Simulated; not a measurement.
# GaP₂H (singlet): one geometry, many settings at a displaced geometry (v2), part 2 of 2

Gaussian basis; the settings change from run to run. The steps go on from the part before.

## Step 5: BCCD(T) on RHF/STO-3G

File in.yaml:

```yaml
crystal:
  periodic: [false, false, false]
  atoms:
    - {symbol: Ga, position_ang: [0.059132, -0.072297, 1.123665]}
    - {symbol: P, position_ang: [-0.105742, 1.116860, -1.102059]}
    - {symbol: P, position_ang: [-0.029122, -0.914684, -1.338520]}
    - {symbol: H, position_ang: [0.053987, -1.211817, -2.729732]}
basis:
  gaussian: {orbitals: STO-3G}
magnetization: {spin_polarized: false}
correlation: {method: bccd_t, electrons: valence}
```

Launch:

```bash
$ dft run in.yaml --threads 1 --pin off --events-out ev --progress --plain --max-ram 2393MiB
```

What it wrote:

```text
Functional definition: HF
  name "HF"
  cite "Fock, Z. Phys. 61, 126 (1930) doi:10.1007/BF01340294"
  parent pbe
  exchange = exact_x
  correlation = 0
380 factors; integrals over basis functions are off by at most 2.5e-5 eV
mean field evaluation 1: about -70072.6400 eV, gradient 9.6e0 eV
mean field evaluation 2: about -70072.6657 eV, gradient 9.6e0 eV
mean field evaluation 4: about -70073.2998 eV, gradient 2.3e0 eV
mean field evaluation 8: about -70073.5252 eV, gradient 1.5e0 eV
mean field evaluation 16: about -70073.8826 eV, gradient 2.2e-1 eV
mean field evaluation 32: about -70073.4815 eV, gradient 1.4e0 eV
mean field evaluation 64: about -70068.5543 eV, gradient 3.0e1 eV
mean field evaluation 96: about -70073.8323 eV, gradient 1.8e0 eV
mean field evaluation 128: about -70060.8172 eV, gradient 1.4e1 eV
mean field evaluation 160: about -70052.3403 eV, gradient 3.2e1 eV
mean field evaluation 192: about -70068.1982 eV, gradient 1.0e0 eV
mean field evaluation 224: about -70068.2474 eV, gradient 1.1e0 eV
mean field evaluation 256: about -70068.2487 eV, gradient 2.3e-2 eV
mean field evaluation 288: about -70068.5004 eV, gradient 5.9e-2 eV
mean field evaluation 320: about -70071.8719 eV, gradient 1.6e1 eV
mean field -70073.88512490 eV, -2575.1677805547 hartree, gradient 2.6e-6 eV, S^2 0.000000; 10 other end points of the search recorded, 0 dependent functions left out; unrestricted orbitals would lower it
mean field evaluation 352: about -70076.3983 eV, gradient 5.3e0 eV
mean field evaluation 384: about -70073.8141 eV, gradient 1.8e0 eV
mean field evaluation 416: about -70073.8456 eV, gradient 7.2e-3 eV
mean field evaluation 448: about -70079.1300 eV, gradient 1.5e-2 eV
mean field evaluation 480: about -70079.1300 eV, gradient 9.2e-3 eV
mean field evaluation 512: about -70072.6396 eV, gradient 6.8e0 eV
mean field evaluation 544: about -70073.3299 eV, gradient 7.1e-1 eV
mean field evaluation 576: about -70079.1307 eV, gradient 4.4e-1 eV
mean field evaluation 608: about -70079.1185 eV, gradient 3.7e-1 eV
mean field evaluation 640: about -70078.5487 eV, gradient 2.0e-4 eV
mean field evaluation 672: about -70079.0787 eV, gradient 5.1e-1 eV
mean field evaluation 704: about -70073.8163 eV, gradient 6.2e-2 eV
mean field evaluation 736: about -70073.8328 eV, gradient 1.7e-1 eV
mean field evaluation 768: about -70073.8154 eV, gradient 7.3e-2 eV
mean field evaluation 800: about -70073.8508 eV, gradient 1.6e-6 eV
determinant -70073.88512490 eV, -2575.1677805547 hartree, with singles and doubles -70077.14064985 eV, -2575.2874188901 hartree
determinant -70073.87662903 eV, -2575.1674683373 hartree, with singles and doubles -70077.15378559 eV, -2575.2879016196 hartree
determinant -70073.88512490 eV, -2575.1677805547 hartree, with no singles and doubles
determinant -70073.87662903 eV, -2575.1674683373 hartree, with no singles and doubles
unrestricted determinant -70079.13238112 eV, -2575.3606136643 hartree, S^2 1.7797
19 core orbitals not correlated: weight in the atoms' cores, before any rotation towards them, 1.000 or more for the frozen orbitals, at most 0.000 for the correlated occupied ones
reference -70073.87662903 eV, -2575.1674683373 hartree; 12, 12 occupied and 6, 6 virtual orbitals, 380 factors
second order -4.47612442 eV of doubles, -0.00000000 eV of singles
cycle   1  -5.10965287 eV  change   -6.3e-1 eV  update   1.9e-1
cycle   2  -5.86538623 eV  change   -7.6e-1 eV  update   1.4e-1
cycle   3  -6.74352789 eV  change   -8.8e-1 eV  update   1.3e-1
cycle   4  -7.45566656 eV  change   -7.1e-1 eV  update   9.2e-2
cycle   5  -8.00563611 eV  change   -5.5e-1 eV  update   7.8e-2
cycle   6  -8.22566674 eV  change   -2.2e-1 eV  update   4.4e-2
cycle   7  -8.12795539 eV  change    9.8e-2 eV  update   3.6e-2
cycle   8  -8.20832406 eV  change   -8.0e-2 eV  update   2.4e-2
cycle   9  -8.23974984 eV  change   -3.1e-2 eV  update   1.7e-2
cycle  10  -8.25925174 eV  change   -2.0e-2 eV  update   1.5e-2
cycle  11  -8.29267161 eV  change   -3.3e-2 eV  update   1.2e-2
cycle  12  -8.29287826 eV  change   -2.1e-4 eV  update   1.0e-2
cycle  13  -8.31589812 eV  change   -2.3e-2 eV  update   1.0e-2
cycle  14  -8.34374143 eV  change   -2.8e-2 eV  update   8.4e-3
cycle  15  -8.37212503 eV  change   -2.8e-2 eV  update   7.0e-3
cycle  16  -8.39219687 eV  change   -2.0e-2 eV  update   5.8e-3
cycle  17  -8.39705760 eV  change   -4.9e-3 eV  update   4.3e-3
cycle  18  -8.40491128 eV  change   -7.9e-3 eV  update   4.0e-3
cycle  19  -8.40452448 eV  change    3.9e-4 eV  update   2.9e-3
cycle  20  -8.40446587 eV  change    5.9e-5 eV  update   2.7e-3
cycle  21  -8.40677981 eV  change   -2.3e-3 eV  update   2.5e-3
cycle  22  -8.40610592 eV  change    6.7e-4 eV  update   2.4e-3
cycle  23  -8.40803925 eV  change   -1.9e-3 eV  update   2.4e-3
cycle  24  -8.41104660 eV  change   -3.0e-3 eV  update   2.3e-3
cycle  25  -8.41830382 eV  change   -7.3e-3 eV  update   2.2e-3
cycle  26  -8.42038116 eV  change   -2.1e-3 eV  update   2.1e-3
cycle  27  -8.42208110 eV  change   -1.7e-3 eV  update   2.1e-3
cycle  28  -8.43270184 eV  change   -1.1e-2 eV  update   2.0e-3
cycle  29  -8.43767209 eV  change   -5.0e-3 eV  update   2.0e-3
cycle  30  -8.43414661 eV  change    3.5e-3 eV  update   1.9e-3
cycle  31  -8.43688990 eV  change   -2.7e-3 eV  update   1.7e-3
cycle  32  -8.44223105 eV  change   -5.3e-3 eV  update   1.9e-3
cycle  33  -8.44000899 eV  change    2.2e-3 eV  update   1.8e-3
cycle  34  -8.42637428 eV  change    1.4e-2 eV  update   1.6e-3
cycle  35  -8.42963058 eV  change   -3.3e-3 eV  update   1.2e-3
cycle  36  -8.43389873 eV  change   -4.3e-3 eV  update   1.1e-3
cycle  37  -8.42270486 eV  change    1.1e-2 eV  update   1.2e-3
cycle  38  -8.41725824 eV  change    5.4e-3 eV  update   8.3e-4
cycle  39  -8.42240730 eV  change   -5.1e-3 eV  update   8.8e-4
cycle  40  -8.42268204 eV  change   -2.7e-4 eV  update   7.0e-4
cycle  41  -8.42141484 eV  change    1.3e-3 eV  update   6.8e-4
cycle  42  -8.42098386 eV  change    4.3e-4 eV  update   6.5e-4
cycle  43  -8.42072662 eV  change    2.6e-4 eV  update   6.1e-4
cycle  44  -8.42145554 eV  change   -7.3e-4 eV  update   5.8e-4
cycle  45  -8.42204771 eV  change   -5.9e-4 eV  update   5.6e-4
cycle  46  -8.42253668 eV  change   -4.9e-4 eV  update   5.4e-4
cycle  47  -8.42260741 eV  change   -7.1e-5 eV  update   5.3e-4
cycle  48  -8.42297619 eV  change   -3.7e-4 eV  update   5.2e-4
cycle  49  -8.42290207 eV  change    7.4e-5 eV  update   5.0e-4
cycle  50  -8.42283224 eV  change    7.0e-5 eV  update   4.9e-4
cycle  51  -8.42275893 eV  change    7.3e-5 eV  update   4.9e-4
cycle  52  -8.42290277 eV  change   -1.4e-4 eV  update   4.8e-4
cycle  53  -8.42320377 eV  change   -3.0e-4 eV  update   4.6e-4
cycle  54  -8.42307389 eV  change    1.3e-4 eV  update   4.4e-4
cycle  55  -8.42310112 eV  change   -2.7e-5 eV  update   4.2e-4
cycle  56  -8.42295086 eV  change    1.5e-4 eV  update   4.1e-4
cycle  57  -8.42289895 eV  change    5.2e-5 eV  update   4.0e-4
cycle  58  -8.42268578 eV  change    2.1e-4 eV  update   3.7e-4
cycle  59  -8.42337492 eV  change   -6.9e-4 eV  update   3.6e-4
cycle  60  -8.42354095 eV  change   -1.7e-4 eV  update   3.7e-4
cycle  61  -8.42390015 eV  change   -3.6e-4 eV  update   3.5e-4
cycle  62  -8.42447226 eV  change   -5.7e-4 eV  update   3.5e-4
cycle  63  -8.42466268 eV  change   -1.9e-4 eV  update   3.4e-4
cycle  64  -8.42491177 eV  change   -2.5e-4 eV  update   3.4e-4
cycle  65  -8.42522925 eV  change   -3.2e-4 eV  update   3.2e-4
cycle  66  -8.42540391 eV  change   -1.7e-4 eV  update   3.2e-4
cycle  67  -8.42559763 eV  change   -1.9e-4 eV  update   3.2e-4
cycle  68  -8.42599677 eV  change   -4.0e-4 eV  update   3.2e-4
cycle  69  -8.42617126 eV  change   -1.7e-4 eV  update   3.2e-4
cycle  70  -8.42634232 eV  change   -1.7e-4 eV  update   3.1e-4
cycle  71  -8.42661770 eV  change   -2.8e-4 eV  update   3.1e-4
cycle  72  -8.42682248 eV  change   -2.0e-4 eV  update   3.0e-4
cycle  73  -8.42704721 eV  change   -2.2e-4 eV  update   3.0e-4
cycle  74  -8.42739194 eV  change   -3.4e-4 eV  update   2.9e-4
cycle  75  -8.42697221 eV  change    4.2e-4 eV  update   2.8e-4
cycle  76  -8.42929742 eV  change   -2.3e-3 eV  update   2.6e-4
cycle  77  -8.42918736 eV  change    1.1e-4 eV  update   3.7e-4
cycle  78  -8.42778531 eV  change    1.4e-3 eV  update   3.5e-4
cycle  79  -8.42939993 eV  change   -1.6e-3 eV  update   2.8e-4
cycle  80  -8.42944008 eV  change   -4.0e-5 eV  update   3.7e-4
cycle  81  -8.42731255 eV  change    2.1e-3 eV  update   3.6e-4
cycle  82  -8.42649738 eV  change    8.2e-4 eV  update   2.1e-4
cycle  83  -8.42635193 eV  change    1.5e-4 eV  update   1.8e-4
cycle  84  -8.42672950 eV  change   -3.8e-4 eV  update   1.7e-4
cycle  85  -8.42570929 eV  change    1.0e-3 eV  update   1.7e-4
cycle  86  -8.42592516 eV  change   -2.2e-4 eV  update   1.6e-4
cycle  87  -8.42568826 eV  change    2.4e-4 eV  update   1.5e-4
cycle  88  -8.42573411 eV  change   -4.6e-5 eV  update   1.5e-4
cycle  89  -8.42560775 eV  change    1.3e-4 eV  update   1.5e-4
cycle  90  -8.42568034 eV  change   -7.3e-5 eV  update   1.4e-4
cycle  91  -8.42568527 eV  change   -4.9e-6 eV  update   1.4e-4
cycle  92  -8.42568805 eV  change   -2.8e-6 eV  update   1.4e-4
cycle  93  -8.42569563 eV  change   -7.6e-6 eV  update   1.4e-4
cycle  94  -8.42576476 eV  change   -6.9e-5 eV  update   1.4e-4
cycle  95  -8.42573296 eV  change    3.2e-5 eV  update   1.3e-4
cycle  96  -8.42572228 eV  change    1.1e-5 eV  update   1.3e-4
cycle  97  -8.42571884 eV  change    3.4e-6 eV  update   1.3e-4
cycle  98  -8.42571667 eV  change    2.2e-6 eV  update   1.3e-4
cycle  99  -8.42572985 eV  change   -1.3e-5 eV  update   1.3e-4
cycle 100  -8.42570328 eV  change    2.7e-5 eV  update   1.3e-4
cycle 101  -8.42572085 eV  change   -1.8e-5 eV  update   1.3e-4
cycle 102  -8.42578600 eV  change   -6.5e-5 eV  update   1.3e-4
cycle 103  -8.42578158 eV  change    4.4e-6 eV  update   1.3e-4
cycle 104  -8.42567477 eV  change    1.1e-4 eV  update   1.3e-4
cycle 105  -8.42589363 eV  change   -2.2e-4 eV  update   1.2e-4
cycle 106  -8.42575469 eV  change    1.4e-4 eV  update   1.3e-4
cycle 107  -8.42573225 eV  change    2.2e-5 eV  update   1.2e-4
cycle 108  -8.42580630 eV  change   -7.4e-5 eV  update   1.2e-4
cycle 109  -8.42574784 eV  change    5.8e-5 eV  update   1.2e-4
cycle 110  -8.42573326 eV  change    1.5e-5 eV  update   1.2e-4
cycle 111  -8.42575904 eV  change   -2.6e-5 eV  update   1.2e-4
cycle 112  -8.42578055 eV  change   -2.2e-5 eV  update   1.2e-4
cycle 113  -8.42575391 eV  change    2.7e-5 eV  update   1.2e-4
cycle 114  -8.42571037 eV  change    4.4e-5 eV  update   1.2e-4
cycle 115  -8.42574126 eV  change   -3.1e-5 eV  update   1.2e-4
cycle 116  -8.42573383 eV  change    7.4e-6 eV  update   1.2e-4
cycle 117  -8.42573120 eV  change    2.6e-6 eV  update   1.1e-4
cycle 118  -8.42574305 eV  change   -1.2e-5 eV  update   1.1e-4
cycle 119  -8.42575019 eV  change   -7.1e-6 eV  update   1.1e-4
cycle 120  -8.42577835 eV  change   -2.8e-5 eV  update   1.1e-4
cycle 121  -8.42580673 eV  change   -2.8e-5 eV  update   1.1e-4
cycle 122  -8.42585962 eV  change   -5.3e-5 eV  update   1.1e-4
cycle 123  -8.42591865 eV  change   -5.9e-5 eV  update   1.1e-4
cycle 124  -8.42595835 eV  change   -4.0e-5 eV  update   1.1e-4
cycle 125  -8.42594850 eV  change    9.9e-6 eV  update   1.1e-4
cycle 126  -8.42601726 eV  change   -6.9e-5 eV  update   1.1e-4
cycle 127  -8.42614256 eV  change   -1.3e-4 eV  update   1.1e-4
cycle 128  -8.42619430 eV  change   -5.2e-5 eV  update   1.1e-4
cycle 129  -8.42612497 eV  change    6.9e-5 eV  update   1.1e-4
cycle 130  -8.42623612 eV  change   -1.1e-4 eV  update   1.0e-4
cycle 131  -8.42683786 eV  change   -6.0e-4 eV  update   1.1e-4
cycle 132  -8.42657695 eV  change    2.6e-4 eV  update   1.3e-4
cycle 133  -8.42640240 eV  change    1.7e-4 eV  update   1.2e-4
cycle 134  -8.42627329 eV  change    1.3e-4 eV  update   1.1e-4
cycle 135  -8.42637147 eV  change   -9.8e-5 eV  update   1.0e-4
cycle 136  -8.42651342 eV  change   -1.4e-4 eV  update   1.1e-4
cycle 137  -8.42603850 eV  change    4.7e-4 eV  update   1.1e-4
cycle 138  -8.42569594 eV  change    3.4e-4 eV  update   1.0e-4
cycle 139  -8.42585377 eV  change   -1.6e-4 eV  update   9.9e-5
cycle 140  -8.42582851 eV  change    2.5e-5 eV  update   9.3e-5
cycle 141  -8.42573432 eV  change    9.4e-5 eV  update   9.0e-5
cycle 142  -8.42569786 eV  change    3.6e-5 eV  update   8.5e-5
cycle 143  -8.42628006 eV  change   -5.8e-4 eV  update   8.4e-5
cycle 144  -8.42590100 eV  change    3.8e-4 eV  update   1.1e-4
cycle 145  -8.42599430 eV  change   -9.3e-5 eV  update   8.8e-5
cycle 146  -8.42592153 eV  change    7.3e-5 eV  update   9.2e-5
cycle 147  -8.42598594 eV  change   -6.4e-5 eV  update   8.7e-5
cycle 148  -8.42592996 eV  change    5.6e-5 eV  update   9.0e-5
cycle 149  -8.42562023 eV  change    3.1e-4 eV  update   8.7e-5
cycle 150  -8.42555261 eV  change    6.8e-5 eV  update   7.7e-5
cycle 151  -8.42557416 eV  change   -2.2e-5 eV  update   7.5e-5
cycle 152  -8.42555367 eV  change    2.0e-5 eV  update   7.4e-5
cycle 153  -8.42558306 eV  change   -2.9e-5 eV  update   7.3e-5
cycle 154  -8.42563467 eV  change   -5.2e-5 eV  update   7.2e-5
cycle 155  -8.42573575 eV  change   -1.0e-4 eV  update   7.1e-5
cycle 156  -8.42581131 eV  change   -7.6e-5 eV  update   7.0e-5
cycle 157  -8.42581548 eV  change   -4.2e-6 eV  update   6.9e-5
cycle 158  -8.42586681 eV  change   -5.1e-5 eV  update   6.9e-5
cycle 159  -8.42586045 eV  change    6.4e-6 eV  update   6.8e-5
cycle 160  -8.42586304 eV  change   -2.6e-6 eV  update   6.8e-5
cycle 161  -8.42587292 eV  change   -9.9e-6 eV  update   6.7e-5
cycle 162  -8.42585326 eV  change    2.0e-5 eV  update   6.7e-5
cycle 163  -8.42585440 eV  change   -1.1e-6 eV  update   6.6e-5
cycle 164  -8.42587396 eV  change   -2.0e-5 eV  update   6.6e-5
cycle 165  -8.42588282 eV  change   -8.9e-6 eV  update   6.6e-5
cycle 166  -8.42587844 eV  change    4.4e-6 eV  update   6.5e-5
cycle 167  -8.42588068 eV  change   -2.2e-6 eV  update   6.4e-5
cycle 168  -8.42582092 eV  change    6.0e-5 eV  update   6.5e-5
cycle 169  -8.42580397 eV  change    1.7e-5 eV  update   6.3e-5
cycle 170  -8.42577143 eV  change    3.3e-5 eV  update   6.2e-5
cycle 171  -8.42572545 eV  change    4.6e-5 eV  update   6.2e-5
cycle 172  -8.42567947 eV  change    4.6e-5 eV  update   6.1e-5
cycle 173  -8.42559938 eV  change    8.0e-5 eV  update   6.1e-5
cycle 174  -8.42553331 eV  change    6.6e-5 eV  update   5.9e-5
cycle 175  -8.42546411 eV  change    6.9e-5 eV  update   5.8e-5
cycle 176  -8.42541756 eV  change    4.7e-5 eV  update   5.9e-5
cycle 177  -8.42539905 eV  change    1.9e-5 eV  update   5.8e-5
cycle 178  -8.42540408 eV  change   -5.0e-6 eV  update   5.7e-5
cycle 179  -8.42543922 eV  change   -3.5e-5 eV  update   5.7e-5
cycle 180  -8.42545962 eV  change   -2.0e-5 eV  update   5.7e-5
cycle 181  -8.42549621 eV  change   -3.7e-5 eV  update   5.7e-5
cycle 182  -8.42550726 eV  change   -1.1e-5 eV  update   5.6e-5
cycle 183  -8.42554990 eV  change   -4.3e-5 eV  update   5.6e-5
cycle 184  -8.42568774 eV  change   -1.4e-4 eV  update   5.6e-5
cycle 185  -8.42571030 eV  change   -2.3e-5 eV  update   5.4e-5
cycle 186  -8.42571916 eV  change   -8.9e-6 eV  update   5.3e-5
cycle 187  -8.42584109 eV  change   -1.2e-4 eV  update   5.2e-5
cycle 188  -8.42592204 eV  change   -8.1e-5 eV  update   5.2e-5
cycle 189  -8.42591331 eV  change    8.7e-6 eV  update   5.1e-5
cycle 190  -8.42585643 eV  change    5.7e-5 eV  update   4.8e-5
cycle 191  -8.42582458 eV  change    3.2e-5 eV  update   4.5e-5
cycle 192  -8.42599882 eV  change   -1.7e-4 eV  update   4.4e-5
cycle 193  -8.42581409 eV  change    1.8e-4 eV  update   4.8e-5
cycle 194  -8.42601184 eV  change   -2.0e-4 eV  update   4.2e-5
cycle 195  -8.42585778 eV  change    1.5e-4 eV  update   4.7e-5
cycle 196  -8.42574033 eV  change    1.2e-4 eV  update   4.1e-5
cycle 197  -8.42574409 eV  change   -3.8e-6 eV  update   3.8e-5
cycle 198  -8.42580793 eV  change   -6.4e-5 eV  update   3.8e-5
cycle 199  -8.42578351 eV  change    2.4e-5 eV  update   3.8e-5
cycle 200  -8.42568654 eV  change    9.7e-5 eV  update   3.8e-5
cycle 201  -8.42564563 eV  change    4.1e-5 eV  update   3.7e-5
cycle 202  -8.42568073 eV  change   -3.5e-5 eV  update   3.7e-5
cycle 203  -8.42567101 eV  change    9.7e-6 eV  update   3.6e-5
cycle 204  -8.42567131 eV  change   -3.0e-7 eV  update   3.6e-5
cycle 205  -8.42567129 eV  change    2.0e-8 eV  update   3.6e-5
cycle 206  -8.42566812 eV  change    3.2e-6 eV  update   3.6e-5
cycle 207  -8.42566222 eV  change    5.9e-6 eV  update   3.6e-5
cycle 208  -8.42566775 eV  change   -5.5e-6 eV  update   3.6e-5
cycle 209  -8.42567093 eV  change   -3.2e-6 eV  update   3.6e-5
cycle 210  -8.42566084 eV  change    1.0e-5 eV  update   3.5e-5
cycle 211  -8.42567134 eV  change   -1.1e-5 eV  update   3.5e-5
cycle 212  -8.42567361 eV  change   -2.3e-6 eV  update   3.5e-5
cycle 213  -8.42564067 eV  change    3.3e-5 eV  update   3.4e-5
cycle 214  -8.42574523 eV  change   -1.0e-4 eV  update   3.4e-5
cycle 215  -8.42561077 eV  change    1.3e-4 eV  update   3.9e-5
cycle 216  -8.42608800 eV  change   -4.8e-4 eV  update   3.1e-5
cycle 217  -8.42590749 eV  change    1.8e-4 eV  update   6.9e-5
cycle 218  -8.42596932 eV  change   -6.2e-5 eV  update   5.2e-5
cycle 219  -8.42597912 eV  change   -9.8e-6 eV  update   5.7e-5
cycle 220  -8.42595453 eV  change    2.5e-5 eV  update   5.8e-5
cycle 221  -8.42561419 eV  change    3.4e-4 eV  update   5.6e-5
cycle 222  -8.42552242 eV  change    9.2e-5 eV  update   3.2e-5
cycle 223  -8.42546446 eV  change    5.8e-5 eV  update   2.8e-5
cycle 224  -8.42565757 eV  change   -1.9e-4 eV  update   2.8e-5
cycle 225  -8.42563684 eV  change    2.1e-5 eV  update   2.4e-5
perturbative correction -0.30945297 eV, -0.0113721870 hartree
WARN: the results are in doubt because among natural orbitals full CI differs from the method by +0.271 eV
Total energy: -70082.61171884 eV, -2575.4884769669 hartree
In doubt: among natural orbitals full CI differs from the method by +0.271 eV
```

Run time: 21 s. Hardware: 1 thread of Arm Neoverse V2, shared host.

From the report: correlation -8.7351 eV; largest double amplitude 0.78. Mind the lines of doubt at the end of the log.

## Step 6: BCCD(T)/6-31G

in.yaml: that of step 5 with these lines changed.

```diff
@@ -8,4 +8,6 @@
 basis:
-  gaussian: {orbitals: STO-3G}
-magnetization: {spin_polarized: false}
-correlation: {method: bccd_t, electrons: valence}
+  gaussian: {orbitals: 6-31G, fitting: {mean_field: def2-universal-jkfit}, point_charges: [{charge: 0.50, position_ang: [4.660, 0.559, -0.965]}]}
+magnetization: {spin_polarized: true, initial_magnetization: 0}
+hamiltonian: {xc: {name: PBE}}
+correlation: {method: bccd_t, electrons: outside_noble_gas}
+scf: {omitted_lower_state_checks: [cluster_reference]}
```

Launched as before.

What it wrote:

```text
Functional definition: PBE
  name "PBE"
  cite "Perdew, Burke & Ernzerhof, Phys. Rev. Lett. 77, 3865 (1996) doi:10.1103/PhysRevLett.77.3865"
  parent pbe
  parameter kappa = 0.804
  parameter beta = 0.06672455060314922
  exchange = pbe_x(kappa = kappa, mu = beta*pi^2/3)
  correlation = pbe_c(beta = beta)
these checks for a lower state are left out or cut short: cluster_reference
540 factors; integrals over basis functions are off by at most 8.3e-2 eV
mean field evaluation 1: about -70941.8739 eV, gradient 1.3e1 eV
mean field evaluation 2: about -70941.8746 eV, gradient 1.3e1 eV
mean field evaluation 4: about -70941.9946 eV, gradient 1.0e1 eV
mean field evaluation 8: about -70942.8740 eV, gradient 9.4e-2 eV
mean field evaluation 16: about -70942.8741 eV, gradient 6.5e-6 eV
mean field evaluation 32: about -70942.4494 eV, gradient 1.6e0 eV
mean field -70942.87405460 eV, -2607.1025346993 hartree, gradient 6.5e-6 eV, S^2 0.000000; 5 other end points of the search recorded, 0 dependent functions left out
24 core orbitals not correlated: weight in the atoms' cores, before any rotation towards them, 0.995 or more for the frozen orbitals, at most 0.004 for the correlated occupied ones
reference -70880.74323212 eV, -2604.8192690871 hartree; 7, 7 occupied and 26, 26 virtual orbitals, 540 factors
second order -4.49796861 eV of doubles, -0.35365374 eV of singles
cycle   1  -4.95073834 eV  change   -1.2e-1 eV  update   9.5e-2
cycle   2  -5.17295417 eV  change   -2.2e-1 eV  update   3.4e-2
cycle   3  -5.25452986 eV  change   -8.2e-2 eV  update   1.6e-2
cycle   4  -5.26304946 eV  change   -8.5e-3 eV  update   6.1e-3
cycle   5  -5.26367035 eV  change   -6.2e-4 eV  update   2.9e-3
cycle   6  -5.26352066 eV  change    1.5e-4 eV  update   8.5e-4
cycle   7  -5.26347851 eV  change    4.2e-5 eV  update   3.3e-4
cycle   8  -5.26350911 eV  change   -3.1e-5 eV  update   1.2e-4
cycle   9  -5.26350098 eV  change    8.1e-6 eV  update   5.7e-5
cycle  10  -5.26349129 eV  change    9.7e-6 eV  update   3.6e-5
cycle  11  -5.26349683 eV  change   -5.5e-6 eV  update   2.1e-5
cycle  12  -5.26349294 eV  change    3.9e-6 eV  update   8.8e-6
perturbative correction -0.17907222 eV, -0.0065807828 hartree
Total energy: -70886.18579729 eV, -2605.0192796678 hartree
Checks for a lower state left out: cluster_reference
```

Run time: 4.4 s. Hardware: 1 thread of Arm Neoverse V2, shared host.

From the report: ⟨S²⟩ of the determinant 0.000 (pure singlet: 0.00); correlation -5.4426 eV; largest double amplitude 0.17.

## Step 7: The runs in one table

 † marks a result that the program doubts.

```
                                                 level         correlated  functions  energy (eV)    time
                                  BCCD on RHF/def2-SVP  outside noble gas         73  -70889.2778     2 s
                               CCSD(T) on RHF/STO-3G †  outside noble gas         37  -70078.2826    21 s
                                             HF/6-31G*                            75  -70884.7889  0.57 s
                               BCCD(T) on RHF/STO-3G †            valence         37  -70082.6117    21 s
BCCD(T)/6-31G (beside a point charge, on PBE orbitals)  outside noble gas         57  -70886.1858   4.4 s
```

## Step 8: Results

The summary covers parts 1 to 2.

| quantity | value |
| --- | --- |
| runs | 5 |
| quickest | HF/6-31G*, 0.57 s |
| slowest | BCCD(T) on RHF/STO-3G †, 21 s |

In words: Total energies in different bases, with other cores or another treatment of relativity can't be set against each other. BCCD(T) on RHF/STO-3G † took 37 times as long as HF/6-31G*; the jobs differ in more than the method.
